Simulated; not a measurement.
# 72-atom supercell of rutile TiO2

Wanted: energy, pressure and frontier levels of the defect-free cell (PBEsol, HSE06 and r²SCAN).

Method: density functional theory, PAW datasets, plane waves.

**The experiment to reproduce.**

From “Shallow Valence Band of Rutile GeO2 and P-type Doping”, 2020, arxiv:2011.08928, for a bulk crystal of Ti24O48 at 1.6 K: band gap 3.03 eV (direct).

How close the calculation comes is told below.

## (1) Starting point

72 atoms (24 Ti, 48 O); a = 9.183 Å, b = 9.183 Å, c = 8.817 Å, α = 90.00°, β = 90.00°, γ = 90.00°.

Plan of the steps: (2) PBEsol cell relaxation at the single k point (¼, ¼, ¼), on 7 threads of Arm Neoverse-V2; (3) HSE06 single point at the Γ point alone, on 7 threads of Arm Neoverse-V2; (4) r²SCAN single point at the Γ point alone, on 7 threads of Arm Neoverse-V2.

## (2) Relaxing cell and atoms with PBEsol

in.yaml reads:

```yaml
crystal:
  lattice:
    - [9.182828, 0.000000, 0.000000]
    - [0.000000, 9.182828, 0.000000]
    - [0.000000, 0.000000, 8.816612]
  atoms:
    - { symbol: Ti, position: [0.000000, 0.000000, 0.000000] }
    - { symbol: Ti, position: [0.000000, 0.000000, 0.333333] }
    - { symbol: Ti, position: [0.000000, 0.000000, 0.666667] }
    - { symbol: Ti, position: [0.000000, 0.500000, 0.000000] }
    - { symbol: Ti, position: [0.000000, 0.500000, 0.333333] }
    - { symbol: Ti, position: [0.000000, 0.500000, 0.666667] }
    - { symbol: Ti, position: [0.500000, 0.000000, 0.000000] }
    - { symbol: Ti, position: [0.500000, 0.000000, 0.333333] }
    - { symbol: Ti, position: [0.500000, 0.000000, 0.666667] }
    - { symbol: Ti, position: [0.500000, 0.500000, 0.000000] }
    - { symbol: Ti, position: [0.500000, 0.500000, 0.333333] }
    - { symbol: Ti, position: [0.500000, 0.500000, 0.666667] }
    - { symbol: Ti, position: [0.250000, 0.250000, 0.166667] }
    - { symbol: Ti, position: [0.250000, 0.250000, 0.500000] }
    - { symbol: Ti, position: [0.250000, 0.250000, 0.833333] }
    - { symbol: Ti, position: [0.250000, 0.750000, 0.166667] }
    - { symbol: Ti, position: [0.250000, 0.750000, 0.500000] }
    - { symbol: Ti, position: [0.250000, 0.750000, 0.833333] }
    - { symbol: Ti, position: [0.750000, 0.250000, 0.166667] }
    - { symbol: Ti, position: [0.750000, 0.250000, 0.500000] }
    - { symbol: Ti, position: [0.750000, 0.250000, 0.833333] }
    - { symbol: Ti, position: [0.750000, 0.750000, 0.166667] }
    - { symbol: Ti, position: [0.750000, 0.750000, 0.500000] }
    - { symbol: Ti, position: [0.750000, 0.750000, 0.833333] }
    - { symbol: O, position: [0.152228, 0.152228, 0.000000] }
    - { symbol: O, position: [0.152228, 0.152228, 0.333333] }
    - { symbol: O, position: [0.152228, 0.152228, 0.666667] }
    - { symbol: O, position: [0.152228, 0.652228, 0.000000] }
    - { symbol: O, position: [0.152228, 0.652228, 0.333333] }
    - { symbol: O, position: [0.152228, 0.652228, 0.666667] }
    - { symbol: O, position: [0.652228, 0.152228, 0.000000] }
    - { symbol: O, position: [0.652228, 0.152228, 0.333333] }
    - { symbol: O, position: [0.652228, 0.152228, 0.666667] }
    - { symbol: O, position: [0.652228, 0.652228, 0.000000] }
    - { symbol: O, position: [0.652228, 0.652228, 0.333333] }
    - { symbol: O, position: [0.652228, 0.652228, 0.666667] }
    - { symbol: O, position: [0.347772, 0.347772, 0.000000] }
    - { symbol: O, position: [0.347772, 0.347772, 0.333333] }
    - { symbol: O, position: [0.347772, 0.347772, 0.666667] }
    - { symbol: O, position: [0.347772, 0.847772, 0.000000] }
    - { symbol: O, position: [0.347772, 0.847772, 0.333333] }
    - { symbol: O, position: [0.347772, 0.847772, 0.666667] }
    - { symbol: O, position: [0.847772, 0.347772, 0.000000] }
    - { symbol: O, position: [0.847772, 0.347772, 0.333333] }
    - { symbol: O, position: [0.847772, 0.347772, 0.666667] }
    - { symbol: O, position: [0.847772, 0.847772, 0.000000] }
    - { symbol: O, position: [0.847772, 0.847772, 0.333333] }
    - { symbol: O, position: [0.847772, 0.847772, 0.666667] }
    - { symbol: O, position: [0.097772, 0.402228, 0.166667] }
    - { symbol: O, position: [0.097772, 0.402228, 0.500000] }
    - { symbol: O, position: [0.097772, 0.402228, 0.833333] }
    - { symbol: O, position: [0.097772, 0.902228, 0.166667] }
    - { symbol: O, position: [0.097772, 0.902228, 0.500000] }
    - { symbol: O, position: [0.097772, 0.902228, 0.833333] }
    - { symbol: O, position: [0.597772, 0.402228, 0.166667] }
    - { symbol: O, position: [0.597772, 0.402228, 0.500000] }
    - { symbol: O, position: [0.597772, 0.402228, 0.833333] }
    - { symbol: O, position: [0.597772, 0.902228, 0.166667] }
    - { symbol: O, position: [0.597772, 0.902228, 0.500000] }
    - { symbol: O, position: [0.597772, 0.902228, 0.833333] }
    - { symbol: O, position: [0.402228, 0.097772, 0.166667] }
    - { symbol: O, position: [0.402228, 0.097772, 0.500000] }
    - { symbol: O, position: [0.402228, 0.097772, 0.833333] }
    - { symbol: O, position: [0.402228, 0.597772, 0.166667] }
    - { symbol: O, position: [0.402228, 0.597772, 0.500000] }
    - { symbol: O, position: [0.402228, 0.597772, 0.833333] }
    - { symbol: O, position: [0.902228, 0.097772, 0.166667] }
    - { symbol: O, position: [0.902228, 0.097772, 0.500000] }
    - { symbol: O, position: [0.902228, 0.097772, 0.833333] }
    - { symbol: O, position: [0.902228, 0.597772, 0.166667] }
    - { symbol: O, position: [0.902228, 0.597772, 0.500000] }
    - { symbol: O, position: [0.902228, 0.597772, 0.833333] }
  symmetry: { detect: false }
kpoints:
  mp_grid: { grid: [1, 1, 1], shift: [0.25, 0.25, 0.25] }
hamiltonian:
  xc: pbesol
scf:
  occupations: { method: fermi_dirac, width: 0.01 }
relax:
  f_tol: 0.03
  max_steps: 80
  escape_saddle: false
  adjacent_minimum: "off"
  cell: { fix: [alpha, beta, gamma] }
output:
  forces: true
  eigenvalues: true
  populations: true
```

Only the run's report was kept, not its log:

| item | value |
| --- | --- |
| plane waves | 14577 |
| k points | 1 |
| bands | 360 |
| electrons | 576 |
| SCF iterations of the last step | 5 |
| free energy (eV) | -86395.2862 |
| E at zero smearing (eV) | -86395.2862 |
| Fermi energy (eV) | 10.033 |
| largest force (eV/Å) | 0.008 on atom 49 |
| pressure (GPa) | 0.00 |

Run time: 20 s. Hardware: 7 threads of Arm Neoverse-V2, shared host; peak memory 1.8 GiB.

Step by step (solves on a freshly chosen basis count as rows, and their energies jump a little):

| accepted step | energy change (eV) | largest force component (eV/Å) | SCF cycles | pressure (GPa) |
| --- | --- | --- | --- | --- |
| 1 | 0.000 | 0.006 | 10 | 0.00 |
| 2 | 0.000 | 0.006 | 5 | 0.00 |

|  | before | after | change |
| --- | --- | --- | --- |
| a (Å) | 9.183 | 9.183 | +0.00 % |
| b (Å) | 9.183 | 9.183 | +0.00 % |
| c (Å) | 8.817 | 8.817 | +0.00 % |
| volume (Å³/atom) | 10.326 | 10.326 | +0.00 % |

Bond lengths by pair after relaxation (within a distance cut, which drops stretched bonds):

| pair | count | mean (Å) | spread (Å) | least | most |
| --- | --- | --- | --- | --- | --- |
| O–Ti | 144 | 1.954 | 0.016 | 1.942 | 1.977 |

Spacing of the frontier levels at the single k point (¼, ¼, ¼): 2.17 eV (8.952 to 11.122 eV).

## (3) HSE06 single point

in.yaml, as its differences from that of step 2:

```diff
@@ -78,15 +78,8 @@
     - { symbol: O, position: [0.902228, 0.597772, 0.833333] }
-  symmetry: { detect: false }
 kpoints:
-  mp_grid: { grid: [1, 1, 1], shift: [0.25, 0.25, 0.25] }
+  mp_grid: { grid: [1, 1, 1] }
 hamiltonian:
-  xc: pbesol
+  xc: hse06
 scf:
   occupations: { method: fermi_dirac, width: 0.01 }
-relax:
-  f_tol: 0.03
-  max_steps: 80
-  escape_saddle: false
-  adjacent_minimum: "off"
-  cell: { fix: [alpha, beta, gamma] }
 output:
@@ -95 +88,2 @@
   populations: true
+  eigenstates: { kpoints: [[0, 0, 0]], e_range: [-6.0, 6.0], localisation: true }
```

Only the run's report was kept, not its log:

| item | value |
| --- | --- |
| plane waves | 14577 |
| k points | 1 |
| bands | 360 |
| electrons | 576 |
| SCF iterations | 19 |
| outer exchange loops | 2 |
| free energy (eV) | -87309.0760 |
| E at zero smearing (eV) | -87309.0760 |
| Fermi energy (eV) | 9.999 |
| largest force (eV/Å) | 0.142 on atom 25 |

It took 6.2 min on 7 threads of Arm Neoverse-V2, shared host; peak memory 6 GiB.

Top filled level 8.304 eV, lowest empty level 11.697 eV: 3.39 eV apart at the Γ point alone.

Frontier states and how far they spread:

| level (eV) | spin | filling | atoms sharing it | main element | its share | largest atom |
| --- | --- | --- | --- | --- | --- | --- |
| 0.00 | both | 2.00 | 51.2 | O | 0.97 | – |
| 3.39 | both | 0.00 | 33.0 | Ti | 0.85 | – |
| 3.41 | both | 0.00 | 26.6 | Ti | 0.82 | – |
| 3.41 | both | 0.00 | 26.6 | Ti | 0.82 | – |
| 3.70 | both | 0.00 | 39.2 | Ti | 0.76 | – |
| 3.81 | both | 0.00 | 17.8 | Ti | 0.81 | Ti14 (0.11) |
| 3.81 | both | 0.00 | 21.1 | Ti | 0.81 | – |
| 3.81 | both | 0.00 | 21.8 | Ti | 0.81 | – |

On these atoms HSE06 leaves forces up to 0.14 eV/Å (on O25), as they were relaxed at another level of theory (and may have been on other k points).

## (4) Single point with r²SCAN

in.yaml, as its differences from that of step 3:

```diff
@@ -81,3 +81,3 @@
 hamiltonian:
-  xc: hse06
+  xc: r2scan
 scf:
```

The log of this run was not kept. Its report gave:

| item | value |
| --- | --- |
| plane waves | 18861 |
| k points | 1 |
| bands | 360 |
| electrons | 576 |
| SCF iterations | 8 |
| free energy (eV) | -87509.9027 |
| E at zero smearing (eV) | -87509.9027 |
| Fermi energy (eV) | 10.025 |
| largest force (eV/Å) | 0.003 on atom 25 |

Wall time 19 s (7 threads of Arm Neoverse-V2, shared host); peak memory 3.1 GiB.

At the Γ point alone the filled levels end at 8.922 eV and the empty ones begin at 11.128 eV, a spacing of 2.21 eV.

Frontier states and how far they spread:

| level (eV) | spin | filling | atoms sharing it | main element | its share | largest atom |
| --- | --- | --- | --- | --- | --- | --- |
| 0.00 | both | 2.00 | 52.0 | O | 0.96 | – |
| 2.21 | both | 0.00 | 32.4 | Ti | 0.86 | – |
| 2.24 | both | 0.00 | 23.6 | Ti | 0.83 | – |
| 2.24 | both | 0.00 | 23.6 | Ti | 0.83 | – |
| 2.53 | both | 0.00 | 38.7 | Ti | 0.77 | – |
| 2.63 | both | 0.00 | 22.2 | Ti | 0.82 | – |
| 2.63 | both | 0.00 | 25.6 | Ti | 0.82 | – |
| 2.63 | both | 0.00 | 26.4 | Ti | 0.82 | – |

The forces are under 0.005 eV/Å at this level too; no stress was asked, so this says nothing of the cell.

## (5) What came out

```
             level                     time   k points  top filled to lowest empty (eV)  energy (eV/atom)  pressure (GPa)
PBEsol, relaxation     20 s (7 CPU threads)  (¼, ¼, ¼)                             2.17        -1199.9345            0.00
             HSE06  6.2 min (7 CPU threads)          Γ                             3.39        -1212.6261               -
            r²SCAN     19 s (7 CPU threads)          Γ                             2.21        -1215.4153               -
```

```
     quantity                                                                      value
   relaxation                                           2 recorded steps, 0.00 eV gained
largest shift                                                                     0.00 Å
 relaxed cell  a = 9.183 Å, b = 9.183 Å, c = 8.817 Å, α = 90.00°, β = 90.00°, γ = 90.00°
```

**Reading.** The atoms kept their fractional positions, and energy and volume hardly changed. At the same k points, r²SCAN gives a spacing 1.19 eV smaller than the 3.39 eV of HSE06. Rows on different k points differ by sampling as well as by level. Measured gap of Ti24O48: 3.03 eV (direct; 1.6 K; quoted in “Shallow Valence Band of Rutile GeO2 and P-type Doping”, 2020, arxiv:2011.08928). HSE06 gives 3.39 eV (+12.0 %). 3 values of this kind are on record in papers (3.02 to 3.05 eV); this one was drawn at random among those near their median. Other levels miss it by -27 % (r²SCAN). The calculated gaps hold no lattice vibrations or excitons. Exact exchange costs time: HSE06 ran about 19 times as long as r²SCAN on the same kind of device. With one k point the spacing samples only the states that fold onto it, so it can exceed the gap over the zone.
